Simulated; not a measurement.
# C: substituted relatives, part 2 of 4

The structure type of C is kept and its elements are changed: C → Pb; C → Ge. Wanted are volume, gap and formation energy of each.

DFT r2SCAN, scalar-relativistic, plane waves, PAW. The steps go on from the part before.

### 5 Full relaxation (Pb)

Contents of input.yaml:

```yaml
crystal:
  lattice:
    - [2.4233378537, -5.4206807046, 0.0]
    - [2.4233378537, 5.4206807046, 0.0]
    - [0.0, 0.0, 5.3559371326]
  atoms:
    - { symbol: Pb, position: [0.0960540944, 0.9039459056, 0.7497954521] }
    - { symbol: Pb, position: [0.5960540944, 0.4039459056, 0.2502045479] }
    - { symbol: Pb, position: [0.9039459056, 0.0960540944, 0.2502045479] }
    - { symbol: Pb, position: [0.4039459056, 0.5960540944, 0.7497954521] }
basis:
  ecutwfc: 500
kpoints:
  mp_grid: { grid: [10, 10, 8] }
hamiltonian:
  xc: r2scan
scf:
  occupations: { method: gaussian, width: 0.1 }
output:
  forces: true
  stress: true
  eigenvalues: true
relax:
  adjacent_minimum: "off"
  f_tol: 0.01
  max_steps: 60
  cell: { stress_tol: 0.1 }
```

The run is started by

```bash
> dft run input.yaml --threads 1 --pin off --max-ram 2560MiB --backend cpu --events-out ev --progress --plain --runs-dir out
```

Log:

```text
Warning: RAYON_NUM_THREADS=1 ignored (pool sized by the plan → 1); use --threads N
Engine: dft, aarch64-unknown-linux-gnu
Pseudopotentials: kind: paw
Pseudopotential: Pb, paw, valence charge 14, recommended cutoff 500 eV (meta_gga), Pb.paw
Functional definition: r2SCAN
  parameter k0 = 0.174
  parameter k1 = 0.065
  parameter a1 = 4.9479
  exchange = r2scan_x(k0 = k0, k1 = k1, a1 = a1)
  correlation = r2scan_c
Crystal: 4 atoms, lattice volume = 140.713 Å³
Basis set: ecut = 500 eV, 3581 PW (Γ), exchange–correlation on 180×180×160 points (64 copies of the dense FFT grid, shifted against one another)
Bands: 34, of which v1, the nominal top of the filled ones, is band 28 counted from 1 (27 counted from 0)
Symmetry: 8 space group operations
Space group: Cmme (ITA 67), of the structure as read, at distance tolerance 5.2e-5 Å
k-points: 155 of 800
Non-local potential: Pb, projectors of the file, l = 0: 2, l = 1: 2, l = 2: 2, l = 3: 2
PAW form: soft (Blöchl's): semilocal exchange-correlation on the pseudo side does not see the compensation charge
PAW frozen core: Pb, regenerated for the run's functional (the file was generated under x = pbe(κ = 0.804, μ = 0.2195149727645171), c = pbe(β = 0.06672455060314922))
PAW one-centre angular grid: Pb, 590 points (default); XC on 160 Gauss nodes
Initial density: superposition of atomic densities (neutral atoms: chi_scale 0, normalization atom), corrected by the library's trained network
Initial wavefunctions: pseudopotential atomic-orbital guess
Functional: x = r2scan, c = r2scan; τ floored in thin density (d = 2e-4 eV/Å³)
SCF iter   1: F=—  HF=-47683.048505 eV  |F-HF|=—  |Δ(HF+E_count)|=         —  Δρ=6.55e-3  dr2=4.29e-2  dr2_τ=5.12e-3  ethr=1.77e-3  ⟨swp⟩=7.9  Hψ=25182  notcnv=0
preconditioner: auto → LDOS  [metal: Δε(μ)=0.005 eV  Ē_g=16.649 eV  σ=0.100 eV  W_gap=0.03  n_scr=26 (ndim 8)  ℏωp=23.4 eV  f_vac=0.025  D(μ)=2.31/eV (n_scr^D=12)  β→1.0]
SCF iter   2: F=—  HF=-47683.047818 eV  |F-HF|=—  |Δ(HF+E_count)|=   6.87e-4  Δρ=3.80e-3  dr2=1.58e-2  dr2_τ=3.94e-4  ethr=7.66e-5  ⟨swp⟩=2.0  Hψ=11578  notcnv=0  defer=202
SCF iter   3: F=—  HF=-47683.041298 eV  |F-HF|=—  |Δ(HF+E_count)|=   6.52e-3  Δρ=3.78e-4  dr2=2.07e-4  dr2_τ=6.72e-6  ethr=2.82e-5  ⟨swp⟩=2.0  Hψ=9408  notcnv=0  defer=202
SCF iter   4: F=—  HF=-47683.041506 eV  |F-HF|=—  |Δ(HF+E_count)|=   2.08e-4  Δρ=1.07e-4  dr2=2.52e-5  dr2_τ=1.06e-6  ethr=3.70e-7  ⟨swp⟩=2.0  Hψ=9444  notcnv=0  defer=202
SCF iter   5: F=—  HF=-47683.041490 eV  |F-HF|=—  |Δ(HF+E_count)|=   1.52e-5  Δρ=4.81e-5  dr2=4.58e-6  dr2_τ=2.66e-7  ethr=4.50e-8  ⟨swp⟩=2.0  Hψ=9422  notcnv=0  defer=202
SCF iter   6: F=—  HF=-47683.041491 eV  |F-HF|=—  |Δ(HF+E_count)|=   3.11e-7  Δρ=9.86e-6  dr2=1.57e-7  dr2_τ=2.45e-9  ethr=8.18e-9  ⟨swp⟩=2.1  Hψ=9098  notcnv=0  defer=202
SCF iter   7: F=-47683.041491 eV  HF=-47683.041491 eV  |F-HF|=4.02e-9  |Δ(HF+E_count)|=   1.35e-7  Δρ=1.72e-6  dr2=4.94e-9  dr2_τ=6.51e-11  ethr=1.79e-10  ⟨swp⟩=10.0  Hψ=26628  notcnv=0
SCF 1 converged in 7 iterations: F = -47683.041491 eV  dr2 = 4.94e-9
relax step   1: F+E_penalty+E_count = -47683.04149080 eV  Δ(F+E_penalty+E_count) = +0.000e0 eV  max|allowed force component| = 2.628e-1 eV/Å  Δτ_max = 0.0000 Å  P = +0.313 GPa  Ω = 140.713 Å³  (7 SCF iters, dr2 threshold 1.00e-7 eV, accepted)
Crystal: 4 atoms, lattice volume = 140.442 Å³
Basis set: ecut = 500 eV, 3549 PW (Γ), exchange–correlation on 180×180×160 points (64 copies of the dense FFT grid, shifted against one another)
Initial density: handed on by an earlier stage of this run
Initial wavefunctions: those handed on with the density
iter 1 solved again at ethr=2.13e-5 eV; its pass at ethr=3.10e-3 eV (dr2=1.19e-2 eV) is discarded
SCF iter   1: F=—  HF=-47682.778204 eV  |F-HF|=—  |Δ(HF+E_count)|=         —  Δρ=2.06e-3  dr2=1.18e-2  dr2_τ=2.50e-1  ethr=2.13e-5  ⟨swp⟩=1.9  Hψ=28986  notcnv=0
preconditioner: auto → LDOS  [metal: Δε(μ)=0.011 eV  Ē_g=16.516 eV  σ=0.100 eV  W_gap=0.06  n_scr=26 (ndim 8)  ℏωp=23.4 eV  f_vac=0.023  D(μ)=2.12/eV (n_scr^D=8)  β→1.0]
SCF iter   2: F=—  HF=-47683.076877 eV  |F-HF|=—  |Δ(HF+E_count)|=   2.99e-1  Δρ=2.92e-3  dr2=2.53e-2  dr2_τ=3.67e-4  ethr=2.11e-5  ⟨swp⟩=3.0  Hψ=10946  notcnv=0
SCF iter   3: F=—  HF=-47683.072045 eV  |F-HF|=—  |Δ(HF+E_count)|=   4.83e-3  Δρ=1.54e-3  dr2=6.40e-3  dr2_τ=2.12e-5  ethr=2.11e-5  ⟨swp⟩=3.0  Hψ=9642  notcnv=0
SCF iter   4: F=—  HF=-47683.071109 eV  |F-HF|=—  |Δ(HF+E_count)|=   9.36e-4  Δρ=2.71e-4  dr2=1.55e-4  dr2_τ=2.78e-6  ethr=1.14e-5  ⟨swp⟩=2.7  Hψ=9528  notcnv=0
SCF iter   5: F=—  HF=-47683.071127 eV  |F-HF|=—  |Δ(HF+E_count)|=   1.78e-5  Δρ=4.55e-5  dr2=5.40e-6  dr2_τ=8.48e-8  ethr=2.77e-7  ⟨swp⟩=2.0  Hψ=9617  notcnv=0
SCF iter   6: F=—  HF=-47683.071128 eV  |F-HF|=—  |Δ(HF+E_count)|=   1.68e-6  Δρ=2.21e-5  dr2=8.07e-7  dr2_τ=1.38e-8  ethr=9.64e-9  ⟨swp⟩=2.0  Hψ=9642  notcnv=0
SCF iter   7: F=-47683.071128 eV  HF=-47683.071128 eV  |F-HF|=1.55e-8  |Δ(HF+E_count)|=   2.42e-8  Δρ=2.81e-6  dr2=1.25e-8  dr2_τ=2.73e-10  ethr=7.14e-10  ⟨swp⟩=7.0  Hψ=24392  notcnv=0
SCF 2 converged in 7 iterations: F = -47683.071128 eV  dr2 = 1.25e-8
relax step   2: F+E_penalty+E_count = -47683.07112828 eV  Δ(F+E_penalty+E_count) = -2.964e-2 eV  max|allowed force component| = 7.048e-2 eV/Å  Δτ_max = 0.0482 Å  P = -0.382 GPa  Ω = 140.442 Å³  energy of the carried Pulay correction = +7.370e-6 eV  (7 SCF iters, dr2 threshold 4.00e-7 eV, accepted)
Crystal: 4 atoms, lattice volume = 135.520 Å³
Basis set: ecut = 500 eV, 3435 PW (Γ), exchange–correlation on 180×180×160 points (64 copies of the dense FFT grid, shifted against one another)
iter 1 solved again at ethr=6.87e-6 eV; its pass at ethr=3.10e-3 eV (dr2=3.85e-3 eV) is discarded
SCF iter   1: F=—  HF=-47682.928541 eV  |F-HF|=—  |Δ(HF+E_count)|=         —  Δρ=1.44e-3  dr2=4.42e-3  dr2_τ=6.11e-2  ethr=6.87e-6  ⟨swp⟩=2.6  Hψ=33830  notcnv=0
preconditioner: auto → LDOS  [metal: Δε(μ)=0.020 eV  Ē_g=16.615 eV  σ=0.100 eV  W_gap=0.11  n_scr=26 (ndim 8)  ℏωp=23.9 eV  f_vac=0.017  D(μ)=2.15/eV (n_scr^D=12)  β→1.0]
SCF iter   2: F=—  HF=-47683.080062 eV  |F-HF|=—  |Δ(HF+E_count)|=   1.52e-1  Δρ=1.01e-3  dr2=1.97e-3  dr2_τ=4.93e-5  ethr=6.87e-6  ⟨swp⟩=2.5  Hψ=10712  notcnv=0
SCF iter   3: F=—  HF=-47683.079836 eV  |F-HF|=—  |Δ(HF+E_count)|=   2.26e-4  Δρ=3.10e-4  dr2=1.37e-4  dr2_τ=8.16e-6  ethr=3.52e-6  ⟨swp⟩=2.0  Hψ=9590  notcnv=0
SCF iter   4: F=—  HF=-47683.079850 eV  |F-HF|=—  |Δ(HF+E_count)|=   1.40e-5  Δρ=1.55e-4  dr2=3.29e-5  dr2_τ=5.54e-7  ethr=2.45e-7  ⟨swp⟩=2.9  Hψ=9621  notcnv=0
SCF iter   5: F=—  HF=-47683.079873 eV  |F-HF|=—  |Δ(HF+E_count)|=   2.32e-5  Δρ=2.91e-5  dr2=2.07e-6  dr2_τ=3.51e-8  ethr=5.87e-8  ⟨swp⟩=2.0  Hψ=9600  notcnv=0
SCF iter   6: F=-47683.079874 eV  HF=-47683.079874 eV  |F-HF|=3.39e-8  |Δ(HF+E_count)|=   3.63e-7  Δρ=7.71e-6  dr2=1.28e-7  dr2_τ=1.36e-9  ethr=7.14e-10  ⟨swp⟩=7.1  Hψ=24437  notcnv=0
SCF 3 converged in 6 iterations: F = -47683.079874 eV  dr2 = 1.28e-7
relax step   3: F+E_penalty+E_count = -47683.07987365 eV  Δ(F+E_penalty+E_count) = -8.745e-3 eV  max|allowed force component| = 6.733e-2 eV/Å  Δτ_max = 0.0097 Å  P = +0.665 GPa  Ω = 135.520 Å³  energy of the carried Pulay correction = +1.439e-4 eV  (6 SCF iters, dr2 threshold 4.00e-7 eV, accepted)
[... 10 lines left out ...]
relax step   4: F+E_penalty+E_count = -47683.08458657 eV  Δ(F+E_penalty+E_count) = -4.713e-3 eV  max|allowed force component| = 1.111e-2 eV/Å  Δτ_max = 0.0009 Å  P = +0.052 GPa  Ω = 137.571 Å³  energy of the carried Pulay correction = +8.640e-5 eV  (5 SCF iters, dr2 threshold 4.00e-7 eV, accepted)
[... 12 lines left out ...]
relax step   5: F+E_penalty+E_count = -47683.08739718 eV  Δ(F+E_penalty+E_count) = -2.811e-3 eV  max|allowed force component| = 1.270e-2 eV/Å  Δτ_max = 0.0101 Å  P = -0.026 GPa  Ω = 137.027 Å³  energy of the carried Pulay correction = +1.015e-4 eV  (7 SCF iters, dr2 threshold 5.28e-8 eV, accepted)
[... 14 lines left out ...]
relax step   6: F+E_penalty+E_count = -47683.08036052 eV  Δ(F+E_penalty+E_count) = +7.037e-3 eV  max|allowed force component| = 3.588e-4 eV/Å  Δτ_max = 0.0306 Å  P = -0.008 GPa  Ω = 134.531 Å³  energy of the carried Pulay correction = +1.719e-4 eV  (9 SCF iters, dr2 threshold 4.09e-8 eV, rejected (line search))
[... 15 lines left out ...]
relax step   7: F+E_penalty+E_count = -47683.08849071 eV  Δ(F+E_penalty+E_count) = -1.094e-3 eV  max|allowed force component| = 6.885e-3 eV/Å  Δτ_max = 0.0125 Å  P = -0.007 GPa  Ω = 136.003 Å³  energy of the carried Pulay correction = +1.302e-4 eV  (10 SCF iters, accepted)
[... 13 lines left out ...]
relax step   8: F+E_penalty+E_count = -47683.08882136 eV  Δ(F+E_penalty+E_count) = -3.307e-4 eV  max|allowed force component| = 6.438e-4 eV/Å  Δτ_max = 0.0052 Å  P = -0.009 GPa  Ω = 136.410 Å³  energy of the carried Pulay correction = +1.188e-4 eV  (8 SCF iters, accepted)
Initial wavefunctions: pseudopotential atomic-orbital guess (no wavefunctions were taken with the density)
iter 1 solved again at ethr=1.26e-8 eV; its pass at ethr=3.10e-3 eV (dr2=7.08e-6 eV) is discarded
SCF iter   1: F=—  HF=-47683.088832 eV  |F-HF|=—  |Δ(HF+E_count)|=         —  Δρ=1.88e-5  dr2=5.65e-8  dr2_τ=7.57e-7  ethr=1.26e-8  ⟨swp⟩=4.0  Hψ=41847  notcnv=0
preconditioner: auto → LDOS  [metal: Δε(μ)=0.007 eV  Ē_g=16.572 eV  σ=0.100 eV  W_gap=0.04  n_scr=26 (ndim 8)  ℏωp=23.8 eV  f_vac=0.015  D(μ)=1.65/eV (n_scr^D=8)  β→1.0]
SCF iter   2: F=—  HF=-47683.088834 eV  |F-HF|=—  |Δ(HF+E_count)|=   2.54e-6  Δρ=7.76e-7  dr2=4.94e-10  dr2_τ=1.65e-10  ethr=1.01e-10  ⟨swp⟩=2.1  Hψ=9668  notcnv=0
SCF iter   3: F=-47683.088834 eV  HF=-47683.088834 eV  |F-HF|=5.09e-11  |Δ(HF+E_count)|=   1.91e-9  Δρ=2.57e-7  dr2=1.14e-10  dr2_τ=4.61e-12  ethr=1.00e-12  ⟨swp⟩=8.2  Hψ=27415  notcnv=0
SCF 9 converged in 3 iterations: F = -47683.088834 eV  dr2 = 1.14e-10
relax step   9: F+E_penalty+E_count = -47683.08883450 eV  Δ(F+E_penalty+E_count) = -1.314e-5 eV  max|allowed force component| = 6.921e-4 eV/Å  Δτ_max = 0.0000 Å  P = -0.009 GPa  Ω = 136.410 Å³  stress off target by 2.76e-2 GPa  SCF on the basis re-selected at this cell (its energy is not comparable with the rows above)  (3 SCF iters)
basis re-selected at this cell: Δ(F+E_penalty+E_count) = -1.314e-5 eV, ΔP = -0.000 GPa vs the last step (what re-selecting the basis moved, of the pressure what is left beyond the Pulay correction that the steps carried, after the strain that the cell walked since its last selection, with what the two solves' SCF thresholds leave and, on support functions, any second-order correction that the steps lacked; it is no measure of the basis error at this ecutwfc). This SCF's stress stands 2.76e-2 GPa from its target on what of the cell is left free (relax.cell.stress_tol is 1.00e-1 GPa) and its largest allowed force component is 6.92e-4 eV/Å (relax.f_tol is 1.00e-2 eV/Å): within both
SCF converged after 3 iterations
Free energy (F): -47683.088834 eV
Harris-Foulkes:  -47683.088834 eV  (|F-HF|=5.09e-11)
Internal energy: -47683.080585 eV  (E = F + TS)
E sigma→0 (E₀):  -47683.084710 eV
Entropy (-TS):   -0.008250 eV (-2.062 meV/atom)
Fermi energy:    9.312501 eV
--- Per-component energies (eV) ---
  E_band       = -272.699168
  E_kinetic    = 1153.295390
  E_local      = -4645.661091  (includes V_loc(G=0)·N_el)
  E_nonlocal   = 1401.491477
  E_hartree    = 1865.202505
  E_xc         = -830.710899
  E_vxc        = -578.612985  (∫ρ·V_xc dr)
  E_paw        = -41736.654768  (= ΣΔE_a)
  E_vpaw       = -1376.797187  (= ΣTr[D̂ρ^β])
  E_aug_tail   = 0.000078  (compensation charges beyond the density's cutoff)
  E_vtau       = 43.179531  (kinetic-family band-sum trace: ∫τ·v_τ [+ j·A + Jᵃ·Aᵃ] dr)
  E_ewald      = -4893.905286
  E_core_change = 3.862010  (= ΣΔE_core)
  E_smearing   = -0.008250  (= −TS)
  E_closure    = 0.000000  (closes the sum)
  Σ components = -47683.088834   (vs F -47683.088834, Δ=0.00e0)
--- Forces (eV/Å), atoms counted from 1 ---
  atom   1  Pb     0.00000000    -0.00069208    -0.00002992
  atom   2  Pb     0.00000000    -0.00069208     0.00002992
  atom   3  Pb     0.00000000     0.00069208     0.00002992
  atom   4  Pb     0.00000000     0.00069208    -0.00002992
  max |Σ_I F_I| component: 0.00e0 eV/Å
--- Stress (GPa, compression-positive) ---
       -0.027569       0.000000       0.000000
        0.000000      -0.009937       0.000000
        0.000000       0.000000       0.011049
  P = ⅓ Tr σ = -0.0088 GPa (-0.088 kbar)
--- Band table (eV; the first three rows and the last of 155) ---
  k-point 0: bands = ["-8.6733", "-8.6375", "-8.5959", "-8.5875", "-8.5556", "-8.5361", "-8.5225", "-8.4828", "-8.4810", "-8.3831", "-8.3660", "-8.3492", "-8.3154", "-8.2805", "-8.2645", "-8.2584", "-8.2342", "-8.2022", "-8.1938", "-8.1816", "-2.7360", "1.5448", "1.5494", "3.4338", "5.7130", "5.8791", "7.5016", "9.2408", "9.6305", "10.0506", "12.4254", "12.5284", "13.1472", "13.9978"]
  k-point 1: bands = ["-8.6579", "-8.6304", "-8.5922", "-8.5782", "-8.5426", "-8.5288", "-8.5208", "-8.4841", "-8.4737", "-8.3833", "-8.3671", "-8.3660", "-8.3157", "-8.2805", "-8.2673", "-8.2617", "-8.2355", "-8.2209", "-8.2027", "-8.1949", "-2.6422", "1.1726", "1.6104", "3.3557", "5.8064", "6.3270", "7.6207", "9.1135", "9.7445", "9.8338", "12.0283", "12.4084", "13.0715", "13.7914"]
  k-point 2: bands = ["-8.6151", "-8.6089", "-8.5818", "-8.5540", "-8.5176", "-8.5086", "-8.5053", "-8.4914", "-8.4510", "-8.4042", "-8.3829", "-8.3691", "-8.3245", "-8.2847", "-8.2759", "-8.2733", "-8.2694", "-8.2391", "-8.2281", "-8.2271", "-2.3621", "0.3724", "1.7889", "3.1316", "6.0791", "7.2324", "7.9722", "8.8670", "9.5675", "10.0820", "11.1574", "11.3726", "12.9196", "13.2412"]
  k-point 154: bands = ["-8.6149", "-8.6149", "-8.5852", "-8.5852", "-8.4823", "-8.4823", "-8.4488", "-8.4488", "-8.4339", "-8.4339", "-8.3877", "-8.3877", "-8.3688", "-8.3688", "-8.3255", "-8.3255", "-8.2218", "-8.2218", "-8.1769", "-8.1769", "-0.6239", "-0.6237", "0.7837", "0.7838", "8.6455", "8.6456", "8.6784", "8.6785", "10.8608", "10.8609", "12.4535", "12.4536", "12.4981", "12.4981"]
--- Relaxed structure (8 steps of the walk, 7 accepted, 1 SCFs on fresh bases) ---
  F+E_penalty+E_count = -47683.08883450 eV   max|allowed force component| = 6.921e-4 eV/Å   (the final SCF, on the basis selected at the relaxed cell)
  cell:  # Å, volume = 136.4099 Å³
    - [2.323257495086602, -5.650073413277024, 0.0]
    - [2.323257495086602, 5.650073413277024, 0.0]
    - [0.0, 0.0, 5.195945098045576]
  atoms:
    - { symbol: Pb, position: [0.10307984074029836, 0.8969201592597016, 0.7500027603131327] }
    - { symbol: Pb, position: [0.6030798407402982, 0.3969201592597018, 0.24999723968686713] }
    - { symbol: Pb, position: [0.8969201592597016, 0.10307984074029836, 0.24999723968686713] }
    - { symbol: Pb, position: [0.3969201592597018, 0.6030798407402982, 0.7500027603131327] }
```

It took 10 min on 1 thread of Arm Neoverse V2, shared host; peak memory 1.2 GiB.

Step by step:

```csv
step,E - E(step 1) (eV/cell),largest force component (eV/Å),pressure (GPa),volume (Å³)
1,0.0000,0.2628,0.31,140.71
2,-0.0296,0.0705,-0.38,140.44
3,-0.0384,0.0673,0.67,135.52
4,-0.0431,0.0111,0.05,137.57
5,-0.0459,0.0127,-0.03,137.03
6,-0.0389,0.0004,-0.01,134.53
7,-0.0470,0.0069,-0.01,136.00
8,-0.0473,0.0006,-0.01,136.41
9,-0.0473,0.0007,-0.01,136.41
```

Step 1 is the start. Step 9 repeats the geometry before it on a plane-wave basis chosen anew for that cell, so its energy need not be comparable with the rows above. Step 6 was tried and not accepted.

Lengths and angles in the start's conventional setting:

|  | before | after | change |
| --- | --- | --- | --- |
| a (Å) | 4.847 | 4.647 | -4.1 % |
| b (Å) | 5.356 | 5.196 | -3.0 % |
| c (Å) | 10.841 | 11.300 | +4.2 % |
| volume (Å³/atom) | 35.18 | 34.10 | -3.1 % |
| shortest distance (Å) | 3.195 | 3.290 | +3.0 % |
| space group (0.01 Å) | Fmmm | Fmmm | same |

### 6 C → Ge: the starting cell

Ge starts from the relaxed positions of C, with all lengths scaled by 1.335, a guess from tabulated radii.

### 7 Probe: one point at the start (Ge)

Contents of input.yaml:

```yaml
crystal:
  lattice:
    - [1.6401349366, -2.8398457965, 0.0]
    - [1.6401349366, 2.8398457965, 0.0]
    - [0.0, 0.0, 9.5026754238]
  atoms:
    - { symbol: Ge, position: [0.0833249879, 0.9166750121, 0.7499218063] }
    - { symbol: Ge, position: [0.5833249879, 0.4166750121, 0.2500781937] }
    - { symbol: Ge, position: [0.9166750121, 0.0833249879, 0.2500781937] }
    - { symbol: Ge, position: [0.4166750121, 0.5833249879, 0.7499218063] }
basis:
  ecutwfc: 500
kpoints:
  mp_grid: { grid: [6, 6, 2] }
hamiltonian:
  xc: r2scan
scf:
  occupations: { method: gaussian, width: 0.1 }
output:
  forces: true
  stress: true
  eigenvalues: true
```

The run is started by

```bash
> dft run input.yaml --threads 1 --pin off --max-ram 2560MiB --backend cpu --events-out ev --progress --plain --runs-dir out
```

Log, cut to the lines that bear on the results:

```text
[...]
SCF converged after 6 iterations
Free energy (F): -17196.586493 eV
[...]
E sigma→0 (E₀):  -17196.581523 eV
Entropy (-TS):   -0.009941 eV (-2.485 meV/atom)
Fermi energy:    8.309341 eV
[...]
--- Forces (eV/Å), atoms counted from 1 ---
  atom   1  Ge    -0.00000000     0.02325129    -0.00021072
  atom   2  Ge    -0.00000000     0.02325129     0.00021072
  atom   3  Ge     0.00000000    -0.02325129     0.00021072
  atom   4  Ge     0.00000000    -0.02325129    -0.00021072
[...]
--- Stress (GPa, compression-positive) ---
      135.108708       0.000000       0.000000
        0.000000     134.985338       0.000000
        0.000000       0.000000      -1.018997
  P = ⅓ Tr σ = 89.6917 GPa (896.917 kbar)
--- Band table (eV; the first three rows and the last of 26) ---
[...]
```

It took 8.9 s on 1 thread of Arm Neoverse V2, shared host; peak memory 0.54 GiB.

The probe gives pressure 89.7 GPa, largest force 0.02 eV/Å, gap on this mesh none (metal). Stress or forces are large, so a loose relaxation on a coarse mesh comes first.

(Continued in part 3 of 4.)
